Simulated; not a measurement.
# BaGaGeH: response to strain

Aim: deform BaGaGeH (zz strain of -2 %) and compute stress, forces and field gradients with LAPW, PAW and all-electron datasets made for the crystal.

Computed with an electronic-structure code (DFT PBEsol, scalar-relativistic, unless a step's input says otherwise).

## (1) The structure to begin with

Symmetry: P3m1, No. 156, trigonal system. Conventional cell: a = 4.376 Å, b = 4.376 Å, c = 5.269 Å, α = 90.00°, β = 90.00°, γ = 120.00°. Ba (site symmetry 3m) has 3 H at 2.60 Å in its first shell of neighbours. Ga (site symmetry 3m) has 1 H at 1.75 Å in its first shell of neighbours. Ge (site symmetry 3m) has 3 Ga at 2.59 Å in its first shell of neighbours. H (site symmetry 3m) has 1 Ga at 1.75 Å and 3 Ba at 2.60 Å in its first shell of neighbours.

Structure file:

```
Ba Ga Ge H
1.0
     4.37580    0.00000    0.00000
    -2.18790    3.78955    0.00000
     0.00000    0.00000    5.26870
Ba Ga Ge H
1 1 1 1
Direct
  0.33333 0.66667 0.00000
  0.00000 0.00000 0.55060
  0.66667 0.33333 0.44630
  0.00000 0.00000 0.88300
```

Atoms are numbered in the order of the input: Ba1, Ga2, Ge3, H4.

## (2) The deformed structure

Space group P3m1 before, P3m1 after.

## (3) Full-potential LAPW

Input file input.yaml:

```yaml
crystal:
  lattice:
    - [4.3757982845, 0.0, 0.0]
    - [-2.1878991422, 3.7895524762, 0.0]
    - [0.0, 0.0, 5.163326]
  atoms:
    - { symbol: Ba, position: [0.3333333333, 0.6666666667, 0.0] }
    - { symbol: Ga, position: [0.0, 0.0, 0.5506] }
    - { symbol: Ge, position: [0.6666666667, 0.3333333333, 0.4463] }
    - { symbol: H, position: [0.0, 0.0, 0.883] }
kpoints:
  mp_grid: { grid: [8, 8, 6] }
  band_path:
    path:
      - [0.0, 0.0, 0.0]
      - [0.5, 0.0, 0.0]
      - [0.3333333333, 0.3333333333, 0.0]
      - [0.0, 0.0, 0.0]
      - [0.0, 0.0, 0.5]
      - [0.5, 0.0, 0.5]
      - [0.3333333333, 0.3333333333, 0.5]
      - [0.0, 0.0, 0.5]
      - [0.5, 0.0, 0.5]
    npoints: 5
scf:
  occupations: { method: fermi_dirac, width: 0.02 }
hamiltonian:
  xc: pbesol
  pseudopotentials: { kind: all_electron, lapw: { basis_error: 0.001 } }
output:
  forces: true
  stress: true
  eigenvalues: true
```

Launch:

```sh
> dft run input.yaml --threads 1 --pin off --max-ram 4096MiB --backend cpu --events-out ev --progress --plain --runs-dir out
```

Output, shortened:

```text
[...]
Pseudopotentials: kind: all_electron
Pseudopotential: Ba, LAPW, valence charge 28, Koelling and Harmon's equation, gaussian nucleus
Pseudopotential: Ga, LAPW, valence charge 21, Koelling and Harmon's equation, gaussian nucleus
Pseudopotential: Ge, LAPW, valence charge 22, Koelling and Harmon's equation, gaussian nucleus
Pseudopotential: H, LAPW, valence charge 1, Koelling and Harmon's equation, gaussian nucleus
Functional definition: PBEsol
[...]
Crystal: 4 atoms, lattice volume = 85.620 Å³
Basis set: ecut = 372.21073071607094 eV, 1385 PW (Γ), exchange–correlation at level 2
Bands: 44, of which v1, the nominal top of the filled ones, is band 36 counted from 1 (35 counted from 0)
Symmetry: 6 space group operations
Space group: P3m1 (ITA 156), of the structure as read, at distance tolerance 4.4e-5 Å
k-points: 50 of 384 (time reversal used)
[...]
SCF iter   1: F=—  HF=-331238.599680 eV  |F-HF|=—  |Δ(HF+E_count)|=         —  Δρ=3.32e-2  dr2=1.16e0  ethr=1.60e-3  ⟨swp⟩=2.0  Hψ=14292  notcnv=0
[...]
the basis was enlarged: its passes take 161.9 KiB over the memory plan, 1 of 1 planned eigensolver slots
[...]
SCF iter   9: F=-331238.101972 eV  HF=-331238.101972 eV  |F-HF|=6.47e-8  |Δ(HF+E_count)|=   3.08e-8  Δρ=7.28e-6  dr2=5.98e-8  ethr=1.60e-9  ⟨swp⟩=3.0  Hψ=6572  notcnv=0
[...]
NSCF: frozen V_eff on 41 k-points
SCF converged after 9 iterations
Free energy (F): -331238.101972 eV
[...]
E sigma→0 (E₀):  -331238.101964 eV
Entropy (-TS):   -0.000016 eV (-0.004 meV/atom)
Fermi energy:    10.604509 eV
[...]
--- Forces (eV/Å), atoms counted from 1 ---
  atom   1  Ba     0.00000000     0.00000000     0.03257551
  atom   2  Ga     0.00000000     0.00000000    -0.13353405
  atom   3  Ge    -0.00000000    -0.00000000    -0.00508655
  atom   4  H     -0.00000000    -0.00000000     0.10602937
[...]
--- Stress (GPa, compression-positive) ---
       -2.395959       0.000000      -0.000000
        0.000000      -2.395959       0.000000
       -0.000000       0.000000      -1.295438
  P = ⅓ Tr σ = -2.0291 GPa (-20.291 kbar)
--- Band table (eV; the first three rows and the last of 50) ---
[...]
```

Run time: 2.5 min. Hardware: 1 thread of Arm Neoverse V2, shared host; peak memory 0.64 GiB.

Result: pressure -2.03 GPa; gap 0.19 eV, direct at A; largest force 0.134 eV/Å.

## (4) PAW on the default files

Input file input.yaml:

```yaml
crystal:
  lattice:
    - [4.3757982845, 0.0, 0.0]
    - [-2.1878991422, 3.7895524762, 0.0]
    - [0.0, 0.0, 5.163326]
  atoms:
    - { symbol: Ba, position: [0.3333333333, 0.6666666667, 0.0] }
    - { symbol: Ga, position: [0.0, 0.0, 0.5506] }
    - { symbol: Ge, position: [0.6666666667, 0.3333333333, 0.4463] }
    - { symbol: H, position: [0.0, 0.0, 0.883] }
kpoints:
  mp_grid: { grid: [8, 8, 6] }
scf:
  occupations: { method: fermi_dirac, width: 0.02 }
hamiltonian:
  xc: pbesol
  pseudopotentials: { kind: paw }
output:
  forces: true
  stress: true
  eigenvalues: true
  efg: { contact_densities: true }
  write_density: true
  write_potential: true
  elf: true
  volumetric_format: npy
```

Launch:

```sh
> dft run input.yaml --threads 1 --pin off --max-ram 4096MiB --backend cpu --events-out ev --progress --plain --runs-dir out
```

Output:

```text
Ba: output.efg is read without spin–orbit coupling, which moves field gradients at and beside such atoms by some per cent and up to a factor of two; PAW files take it under magnetization.noncollinear and magnetization.spin_orbit
Engine: dft
Pseudopotentials: kind: paw
Pseudopotential: Ba, paw, valence charge 10, recommended cutoff 420 eV (normal)
Pseudopotential: Ga, paw, valence charge 13, recommended cutoff 420 eV (normal)
Pseudopotential: Ge, paw, valence charge 14, recommended cutoff 420 eV (normal)
Pseudopotential: H, paw, valence charge 1, recommended cutoff 420 eV (normal)
[... 1 set-up line as earlier in the session ...]
  exchange = pbesol_x
  correlation = pbesol_c
Crystal: 4 atoms, lattice volume = 85.620 Å³
Basis set: ecut = 420 eV, 1691 PW (Γ), exchange–correlation on 60×60×72 points (8 copies of the dense FFT grid, shifted against one another)
Bands: 23, of which v1, the nominal top of the filled ones, is band 19 counted from 1 (18 counted from 0)
[... 2 set-up lines as earlier in the session ...]
k-points: 50 of 384 (time reversal used)
Non-local potential: Ba, projectors of the file, l = 0: 3, l = 1: 2, l = 2: 2, l = 3: 2
Non-local potential: Ga, projectors of the file, l = 0: 2, l = 1: 2, l = 2: 3, l = 3: 1
Non-local potential: Ge, projectors of the file, l = 0: 2, l = 1: 2, l = 2: 3, l = 3: 1
Non-local potential: H, projectors of the file, l = 0: 2, l = 1: 1
PAW form: soft (Blöchl's): semilocal exchange-correlation on the pseudo side does not see the compensation charge
PAW frozen core: Ba, regenerated for the run's functional, and the local potential with it (the file was generated under x = pbe(κ = 0.804, μ = 0.2195149727645171), c = pbe(β = 0.06672455060314922))
PAW frozen core: Ga, regenerated for the run's functional, and the local potential with it (the file was generated under x = pbe(κ = 0.804, μ = 0.2195149727645171), c = pbe(β = 0.06672455060314922))
PAW frozen core: Ge, regenerated for the run's functional, and the local potential with it (the file was generated under x = pbe(κ = 0.804, μ = 0.2195149727645171), c = pbe(β = 0.06672455060314922))
PAW one-centre angular grid: Ba, 194 points (default); XC on 64 Gauss nodes
PAW one-centre angular grid: Ga, 590 points (default); XC on 64 Gauss nodes
PAW one-centre angular grid: Ge, 590 points (default); XC on 64 Gauss nodes
PAW one-centre angular grid: H, 110 points (default); XC on 64 Gauss nodes
Initial density: superposition of atomic densities (neutral atoms: chi_scale 0, normalization atom), corrected by the library's trained network
Initial wavefunctions: pseudopotential atomic-orbital guess
Functional: x = pbesol(κ = 0.804, μ = 0.12345679012345678), c = pbesol(β = 0.046)
SCF iter   1: F=—  HF=-13877.150542 eV  |F-HF|=—  |Δ(HF+E_count)|=         —  Δρ=4.29e-3  dr2=1.52e-2  ethr=1.77e-3  ⟨swp⟩=8.0  Hψ=6044  notcnv=0
preconditioner: auto → Resta (q_TF=auto, 2.383 Å⁻¹)  ε∞=3.1  [insulator: Δε(μ)=0.214 eV  Ē_g=16.660 eV  σ=0.020 eV  W_gap=0.99  n_scr=20 (ndim 8)  ℏωp=24.1 eV  f_vac=0.000  D(μ)=0.00/eV (n_scr^D=0)  ε∞_Penn≈3.1]
SCF iter   2: F=—  HF=-13877.145190 eV  |F-HF|=—  |Δ(HF+E_count)|=   5.35e-3  Δρ=2.05e-3  dr2=3.87e-3  ethr=4.00e-5  ⟨swp⟩=2.1  Hψ=1936  notcnv=0
SCF iter   3: F=—  HF=-13877.144270 eV  |F-HF|=—  |Δ(HF+E_count)|=   9.20e-4  Δρ=2.96e-4  dr2=7.41e-5  ethr=1.02e-5  ⟨swp⟩=2.2  Hψ=1610  notcnv=0
SCF iter   4: F=—  HF=-13877.144273 eV  |F-HF|=—  |Δ(HF+E_count)|=   3.30e-6  Δρ=1.10e-4  dr2=1.24e-5  ethr=1.95e-7  ⟨swp⟩=2.0  Hψ=2005  notcnv=0
SCF iter   5: F=—  HF=-13877.144276 eV  |F-HF|=—  |Δ(HF+E_count)|=   3.35e-6  Δρ=4.17e-5  dr2=1.92e-6  ethr=3.26e-8  ⟨swp⟩=2.0  Hψ=2050  notcnv=0
SCF iter   6: F=-13877.144275 eV  HF=-13877.144275 eV  |F-HF|=3.39e-8  |Δ(HF+E_count)|=   1.41e-6  Δρ=1.14e-5  dr2=9.11e-8  ethr=2.63e-10  ⟨swp⟩=7.4  Hψ=9205  notcnv=0
SCF 1 converged in 6 iterations: F = -13877.144275 eV  dr2 = 9.11e-8
SCF converged after 6 iterations
Free energy (F): -13877.144275 eV
Harris-Foulkes:  -13877.144275 eV  (|F-HF|=3.39e-8)
Internal energy: -13877.144259 eV  (E = F + TS)
E sigma→0 (E₀):  -13877.144267 eV
Entropy (-TS):   -0.000016 eV (-0.004 meV/atom)
Fermi energy:    8.421954 eV
--- Per-component energies (eV) ---
  E_band       = -234.077242
  E_kinetic    = 409.316443
  E_local      = -5117.308326  (includes V_loc(G=0)·N_el)
  E_nonlocal   = 903.849935
  E_hartree    = 2300.244886
  E_xc         = -319.787231
  E_vxc        = -270.764569  (∫ρ·V_xc dr)
  E_paw        = -9068.049965  (= ΣΔE_a)
  E_vpaw       = -759.654734  (= ΣTr[D̂ρ^β])
  E_aug_tail   = -0.001009  (compensation charges beyond the density's cutoff)
  E_ewald      = -2987.341339
  E_core_change = 1.932347  (= ΣΔE_core)
  E_smearing   = -0.000016  (= −TS)
  E_closure    = -0.000000  (closes the sum)
  Σ components = -13877.144275   (vs F -13877.144275, Δ=0.00e0)
--- Forces (eV/Å), atoms counted from 1 ---
  atom   1  Ba    -0.00000000    -0.00000000     0.03216373
  atom   2  Ga     0.00000000     0.00000000    -0.13643855
  atom   3  Ge    -0.00000000    -0.00000000    -0.00413369
  atom   4  H      0.00000000    -0.00000000     0.10847153
  max |Σ_I F_I| component: 6.30e-5 eV/Å
--- Stress (GPa, compression-positive) ---
       -2.406973       0.000000      -0.000000
        0.000000      -2.406973       0.000000
       -0.000000       0.000000      -1.296436
  P = ⅓ Tr σ = -2.0368 GPa (-20.368 kbar)
--- PAW observables at the nuclei: V_zz in 10²¹ V/m², potentials from the cell's mean, atoms counted from 1 ---
  atom   1  Ba V_zz =    +5.003748   η = 0.0000   by run symmetry: allowed
            electrostatic potential = -9623.248954 V   contact ρ = 2062638.806988 e/Å³
  atom   2  Ga V_zz =    +1.101218   η = 0.0000   by run symmetry: allowed
            electrostatic potential = -4132.062110 V   contact ρ = 187052.425525 e/Å³
  atom   3  Ge V_zz =    -8.732444   η = 0.0000   by run symmetry: allowed
            electrostatic potential = -4323.040330 V   contact ρ = 209851.631061 e/Å³
  atom   4  H  V_zz =    +0.438476   η = 0.0000   by run symmetry: allowed
            electrostatic potential = -44.264562 V   contact ρ = 2.715994 e/Å³
--- Band table (eV; the first three rows and the last of 50) ---
  k-point 0: bands = ["-19.0060", "-15.3078", "-15.3078", "-15.2481", "-15.2481", "-15.2337", "-6.2949", "-6.2294", "-6.2294", "-6.1939", "-6.1939", "-4.3948", "-4.0225", "-4.0225", "-1.3857", "3.8918", "7.2803", "7.8496", "7.8496", "8.7953", "11.7400", "11.7400", "12.4144"]
  k-point 1: bands = ["-19.0051", "-15.3078", "-15.3078", "-15.2481", "-15.2481", "-15.2337", "-6.2937", "-6.2292", "-6.2292", "-6.1944", "-6.1944", "-4.4871", "-4.0201", "-4.0201", "-1.1767", "3.6231", "7.4391", "7.9427", "7.9427", "8.8685", "11.0805", "11.0805", "11.8113"]
  k-point 2: bands = ["-19.0032", "-15.3078", "-15.3078", "-15.2482", "-15.2482", "-15.2336", "-6.2915", "-6.2288", "-6.2288", "-6.1953", "-6.1953", "-4.6498", "-4.0152", "-4.0152", "-0.7389", "3.0799", "7.8482", "8.1688", "8.1688", "8.8521", "10.3949", "10.3949", "11.2766"]
  k-point 49: bands = ["-18.9544", "-15.3077", "-15.3066", "-15.2490", "-15.2478", "-15.2317", "-6.2781", "-6.2436", "-6.2190", "-6.2047", "-6.1912", "-4.5488", "-4.3448", "-4.3184", "0.5664", "1.6794", "5.0807", "6.1082", "7.7224", "11.5648", "11.7814", "12.4923", "12.8538"]
```

Run time: 17 s. Hardware: 1 thread of Arm Neoverse V2, shared host; peak memory 0.47 GiB.

Read from it: pressure -2.04 GPa; gap on the k mesh 0.19 eV; largest force 0.136 eV/Å; Vzz Ba1 5.00 (η = 0.00), Ga2 1.10 (η = 0.00), Ge3 -8.73 (η = 0.00), H4 0.44 (η = 0.00) (10²¹ V/m²).

Density in a lattice plane of the grid's cell (edges 4.38 and 5.16 Å, at 0.000 of the third edge), which holds Ga and H.

Ten even steps from ' ' (0.05 e/Å³) to '@' (47.73 e/Å³):
```
                                        
                                        
                                        
                                        
                                        
                                        
                                        
++--                                  --
@@++..                              ..++
++--                                  --
                                        
                                        
                                        
                                        
                                        
                                        
                                        
                                        
                                        
                                        
```
Columns run along the first of these edges and rows up along the second, over one cell in 20 and 20 even steps from the bottom left corner. Atoms in the plane (fractional): Ga at (0.00, 0.55), H at (0.00, 0.88).

ELF in the same plane.

Ten even steps from ' ' (0.00) to '@' (1.00):
```
@@@@@@##--....::--==++==--::....--##@@@@
@@@@@@%%==..  ..::------::..  ..==%%@@@@
@@@@@@%%++..    ..........    ..++%%@@@@
@@@@%%##==::                  ::==##%%@@
++++++==--::..................::--==++++
::::::::::::::::::::::::::::::::::::::::
......::::----------------------::::....
..    ::::--==================--::::    
--    ..::--==++++======++++==--::..    
      ::--==++++++======++++++==--::    
....::::--==++++++======++++++==--::::..
::::::----==++++==========++++==----::::
::::----==========================----::
----------------------------------------
::::::::..........::::::..........::::::
........      ..............      ......
....            ..........            ..
--::....      ..::------::..      ....::
####++::..  ..::--==++==--::..  ..::++##
@@@@%%++::  ..::==++++++==::..  ::++%%@@
```
Columns run along the first of these edges and rows up along the second, over one cell in 20 and 20 even steps from the bottom left corner. Atoms in the plane (fractional): Ga at (0.00, 0.55), H at (0.00, 0.88).

Both are smooth fields of the valence electrons: close to the nuclei they are not physical.

The highest ELF values outside the cores: 1.00 at H; 0.83 beside Ge, off the lines to its neighbours, 1.3 Å from Ge; 0.67 on the Ge–Ga line, 1.2 Å from Ge.

## (5) All-electron PAW on datasets made for the crystal

input.yaml, as its differences from that of step 4:

```diff
@@ -16,3 +16,3 @@
   xc: pbesol
-  pseudopotentials: { kind: paw }
+  pseudopotentials: { kind: all_electron, datasets: crystal }
 output:
@@ -22,5 +22 @@
   efg: { contact_densities: true }
-  write_density: true
-  write_potential: true
-  elf: true
-  volumetric_format: npy
```

Launch:

```sh
> dft run input.yaml --threads 1 --pin off --max-ram 4096MiB --backend cpu --events-out ev --progress --plain --runs-dir out
```

Output, shortened:

```text
[...]
Ba: output.efg is read without spin–orbit coupling, which moves field gradients at and beside such atoms by some per cent and up to a factor of two; PAW files take it under magnetization.noncollinear and magnetization.spin_orbit
[...]
[... 1 set-up line as earlier in the session ...]
Pseudopotential: Ba, paw, valence charge 10, recommended cutoff 360 eV (normal), Koelling and Harmon's equation, gaussian nucleus
Pseudopotential: Ga, paw, valence charge 13, recommended cutoff 360 eV (normal), Koelling and Harmon's equation, gaussian nucleus
Pseudopotential: Ge, paw, valence charge 14, recommended cutoff 360 eV (normal), Koelling and Harmon's equation, gaussian nucleus
Pseudopotential: H, paw, valence charge 1, recommended cutoff 360 eV (normal), Koelling and Harmon's equation, gaussian nucleus
[... 1 set-up line as earlier in the session ...]
[...]
Crystal: 4 atoms, lattice volume = 85.620 Å³
[...]
--- Stress (GPa, compression-positive) ---
       -2.398091       0.000000      -0.000000
        0.000000      -2.398091       0.000000
        0.000000       0.000000      -1.297649
  P = ⅓ Tr σ = -2.0313 GPa (-20.313 kbar)
--- PAW observables at the nuclei: V_zz in 10²¹ V/m², potentials from the cell's mean, atoms counted from 1 ---
  atom   1  Ba V_zz =    +5.032102   η = 0.0000   by run symmetry: allowed
            electrostatic potential = -9620.929425 V   contact ρ = 2062256.221831 e/Å³
  atom   2  Ga V_zz =    +1.112081   η = 0.0000   by run symmetry: allowed
            electrostatic potential = -4130.434030 V   contact ρ = 187120.425054 e/Å³
  atom   3  Ge V_zz =    -8.754351   η = 0.0000   by run symmetry: allowed
            electrostatic potential = -4321.400271 V   contact ρ = 209919.713168 e/Å³
  atom   4  H  V_zz =    +0.423633   η = 0.0000   by run symmetry: allowed
            electrostatic potential = -44.282365 V   contact ρ = 2.719914 e/Å³
--- Band table (eV; the first three rows and the last of 50) ---
[... band rows left out ...]
[...]
```

Run time: 44 s. Hardware: 1 thread of Arm Neoverse V2, shared host; peak memory 1 GiB.

This run gives: pressure -2.03 GPa; gap on the k mesh 0.19 eV; largest force 0.134 eV/Å; Vzz Ba1 5.03 (η = 0.00), Ga2 1.11 (η = 0.00), Ge3 -8.75 (η = 0.00), H4 0.42 (η = 0.00) (10²¹ V/m²).

## (6) Stress and forces compared

Stress (GPa, compression positive):

| method | xx | yy | zz | yz | xz | xy |
| --- | --- | --- | --- | --- | --- | --- |
| LAPW | -2.40 | -2.40 | -1.30 | 0.00 | 0.00 | 0.00 |
| PAW | -2.41 | -2.41 | -1.30 | 0.00 | 0.00 | 0.00 |
| crystal datasets | -2.40 | -2.40 | -1.30 | 0.00 | 0.00 | 0.00 |

Forces (eV/Å):

| atom | LAPW x | LAPW y | LAPW z | PAW x | PAW y | PAW z | crystal datasets x | crystal datasets y | crystal datasets z |
| --- | --- | --- | --- | --- | --- | --- | --- | --- | --- |
| Ba1 | 0.000 | 0.000 | 0.033 | 0.000 | 0.000 | 0.032 | 0.000 | 0.000 | 0.033 |
| Ga2 | 0.000 | 0.000 | -0.134 | 0.000 | 0.000 | -0.136 | 0.000 | 0.000 | -0.134 |
| Ge3 | 0.000 | 0.000 | -0.005 | 0.000 | 0.000 | -0.004 | 0.000 | 0.000 | -0.005 |
| H4 | 0.000 | 0.000 | 0.106 | 0.000 | 0.000 | 0.108 | 0.000 | 0.000 | 0.107 |

```
          method  pressure (GPa)  gap on the k mesh (eV)  largest force (eV/Å)  Vzz Ba1 (10²¹ V/m²)  Vzz Ga2 (10²¹ V/m²)  Vzz Ge3 (10²¹ V/m²)  SCF cycles, by the record's count
            LAPW           -2.03                    0.19                 0.134                    –                    –                    –                                  9
             PAW           -2.04                    0.19                 0.136                 5.00                 1.10                -8.73                                  6
crystal datasets           -2.03                    0.19                 0.134                 5.03                 1.11                -8.75                                  9
```

## (7) Summary of results

| quantity | value |
| --- | --- |
| pressure | LAPW -2.03, PAW -2.04, crystal datasets -2.03 GPa |
| largest shear or deviatoric stress (LAPW) | 0.73 GPa |

What this shows: The largest part of the stress beyond the pressure is 0.73 GPa in size, in the zz component; the atoms are carried along and not relaxed. No run of the undeformed cell stands beside it, so pressure and stress hold what the given cell had before the change, as far as its symmetry allows. PAW: stress within 0.02 GPa of LAPW, forces within 3 meV/Å. Crystal datasets: stress within 0.01 GPa of LAPW, forces within 1 meV/Å. Spin-orbit coupling is left out, though the cell holds Ba; in elements this heavy it can shift bands and gaps by tenths of an eV.
